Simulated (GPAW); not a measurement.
Zr3S2:

```
CELL_PARAMETERS angstrom
2.90254 1.67578 3.48777
-2.90254 1.67578 3.48777
0.00000 -3.35156 3.48777
ATOMIC_POSITIONS crystal
Zr 0.83873 0.50000 0.16127
Zr 0.50000 0.16127 0.83873
Zr 0.16127 0.83873 0.50000
S 0.66502 0.66502 0.66502
S 0.33498 0.33498 0.33498
```

The cell comes from a database or a generator and needn't be the stable form of this composition.

```yaml
Program: GPAW 26.7.0
Task: relaxation of cell and atoms
Functional: PBEsol
Dispersion: D3(BJ)
Potentials_or_basis: PAW data sets generated in the run's folder for this functional
Cutoff: 600 eV
Basis: pw
k_mesh: 4 × 4 × 4
Occupations: fermi-dirac, width 0.05 eV
Spin: no spin polarisation
```

At the start: pressure -9.3 GPa; volume 20.36 Å³/atom.

Problem. How do energy, volume and symmetry change on relaxing?

Solution. Over 12 steps the energy falls by 46.7 meV/atom and the volume is 18.81 Å³/atom (-7.6 %); space group R32 (No. 155, to 0.05 Å).

The path:
```
step  energy change (eV)  largest force (eV/Å)  pressure (GPa)  volume (Å³)
   1              0.0000                0.1225           -9.32       101.79
   2             -0.0561                0.0767           -8.25       100.76
   3             -0.2227                0.2602            0.72        93.86
   4             -0.2267                0.1769           -0.18        94.40
   5             -0.2288                0.1046           -0.35        94.47
   6             -0.2308                0.1055           -0.23        94.30
   7             -0.2313                0.1090           -0.06        94.15
   8             -0.2322                0.0796            0.16        93.94
   9             -0.2328                0.0299            0.20        93.88
  10             -0.2331                0.0106            0.09        93.94
  11             -0.2332                0.0165            0.01        94.00
  12             -0.2333                0.0177           -0.04        94.03
```

Final structure:
```
Zr S
1.0
     2.82120    1.62882    3.41053
    -2.82120    1.62882    3.41053
     0.00000   -3.25764    3.41053
Zr S
3 2
Direct
  0.84104 0.50000 0.15896
  0.50000 0.15896 0.84104
  0.15896 0.84104 0.50000
  0.66369 0.66369 0.66369
  0.33631 0.33631 0.33631
```

Caveat: the real-space grid changes only in steps as the cell moves; pairwise dispersion overbinds metals, which lowers pressure and volume.

Timing: the PBEsol+D3(BJ) cell relaxation behind this (5 atoms in its input) took 3.5 min of wall time on one thread of Intel Xeon 6975P-C (Granite Rapids). The host was shared with other jobs, which can slow a run.
